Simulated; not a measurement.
# Ni2SbTe: a trial structure relaxed

Aim: relax Ni2SbTe from this start, structure listed in a database for this formula (P-6m2, No. 187), and see where it ends.

Program: an electronic-structure code. Level of theory: DFT PBE, scalar-relativistic, plane waves, PAW. These are calculated values, not measurements.

## (1) The starting structure

The structure is hexagonal, space group P-6m2 (No. 187). The conventional cell has a = 3.966 Å, b = 3.966 Å, c = 5.203 Å, α = 90.00°, β = 90.00°, γ = 120.00°. Ni (site symmetry 3m) is surrounded by 2 Ni at 2.57 to 2.63 Å and 3 Sb at 2.63 Å and 3 Te at 2.64 Å. Around Sb (site symmetry -6m2) lie 6 Ni at 2.63 Å. Te (site symmetry -6m2) has 6 Ni at 2.64 Å in its first shell of neighbours.

Coordinates:

```cif
data_structure
_symmetry_space_group_name_H-M 'P 1'
_symmetry_Int_Tables_number 1
_cell_length_a 3.9656
_cell_length_b 3.9656
_cell_length_c 5.2035
_cell_angle_alpha 90.000
_cell_angle_beta 90.000
_cell_angle_gamma 120.000
_cell_volume 70.87
loop_
_atom_site_label
_atom_site_type_symbol
_atom_site_fract_x
_atom_site_fract_y
_atom_site_fract_z
_atom_site_occupancy
Ni1 Ni 0.00000 0.00000 0.74682 1
Ni2 Ni 0.00000 0.00000 0.25318 1
Sb1 Sb 0.66667 0.33333 0.50000 1
Te1 Te 0.33333 0.66667 0.00000 1
```

## (2) Quick check of gap, pressure and forces

The input, input.yaml:

```yaml
crystal:
  lattice:
    - [3.9656228857, 0.0, 0.0]
    - [-1.9828114428, 3.4343301608, 0.0]
    - [0.0, 0.0, 5.20348244]
  atoms:
    - { symbol: Ni, position: [0.0, 0.0, 0.7468176], spin: 2.0 }
    - { symbol: Ni, position: [0.0, 0.0, 0.2531824], spin: 2.0 }
    - { symbol: Sb, position: [0.66666667, 0.33333333, 0.5] }
    - { symbol: Te, position: [0.33333333, 0.66666667, 0.0] }
basis:
  ecutwfc: 420
kpoints:
  mp_grid: { grid: [6, 6, 4] }
hamiltonian:
  xc: pbe
scf:
  occupations: { method: gaussian, width: 0.1 }
  lower_state_search: "off"
output:
  forces: true
  stress: true
  eigenvalues: true
  populations: true
magnetization:
  spin_polarized: true
```

On the command line:

```
> dft run input.yaml --threads 1 --pin off --max-ram 2560MiB --backend cpu --events-out ev --progress --plain --runs-dir out
```

Log (excerpt; [...] marks lines left out):

```text
[...]
SCF converged after 14 iterations
Magnetization: -0.0000 μB (33.5000 up, 33.5000 down)
Absolute magnetization: 0.0000 μB (∫|ρ↑−ρ↓|, with the PAW one-centre terms)
Spin contamination: 0.0000 ħ² per cell (⟨S²⟩ above its minimum at these occupations)
Per-site moments (μB) at R_I (Å): [(-8.673597813970588e-7, 1.059556614173429), (-8.673597805326685e-7, 1.059556614173429), (1.2387567820453017e-7, 1.0828820196393958), (-2.088578706567223e-8, 1.0896308498223544)]
Free energy (F): -25144.745011 eV
[...]
E sigma→0 (E₀):  -25144.740358 eV
Entropy (-TS):   -0.009307 eV (-2.327 meV/atom)
Fermi energy:    14.997194 eV
[...]
--- Forces (eV/Å), atoms counted from 1 ---
  atom   1  Ni     0.00000000     0.00000000     0.06062831
  atom   2  Ni     0.00000000     0.00000000    -0.06062831
  atom   3  Sb     0.00000000    -0.00000000     0.00000000
  atom   4  Te     0.00000000     0.00000000     0.00000000
[...]
--- Stress (GPa, compression-positive) ---
        3.147693      -0.000000       0.000000
       -0.000000       3.147693       0.000000
        0.000000       0.000000       2.302392
  P = ⅓ Tr σ = 2.8659 GPa (28.659 kbar)
--- Band table (eV; the first three rows and the last of 42) ---
[...]
--- Löwdin populations: 4 sites ---
  site symbol       q [e]    m [muB]
     0     Ni     17.6529    -0.0000
     1     Ni     17.6529    -0.0000
     2     Sb     15.1224     0.0000
     3     Te     16.0551    -0.0000
  spilling = 0.007711 (of n_electrons = 67.000000)
```

It took 22 s on 1 thread of Arm Neoverse V1, shared host; peak memory 0.39 GiB.

Site by site:

```tsv
atom	Löwdin electrons
Ni1	17.65
Ni2	17.65
Sb3	15.12
Te4	16.06
```

The Löwdin counts miss 0.52 of the 67 electrons, which the atomic orbitals do not span, so they are no charges.

From the probe: pressure 2.9 GPa, largest force 0.06 eV/Å, gap on this mesh none (metal). By this gap the next run takes a mesh of 12×12×10.

(Continued in part 2 of 2.)
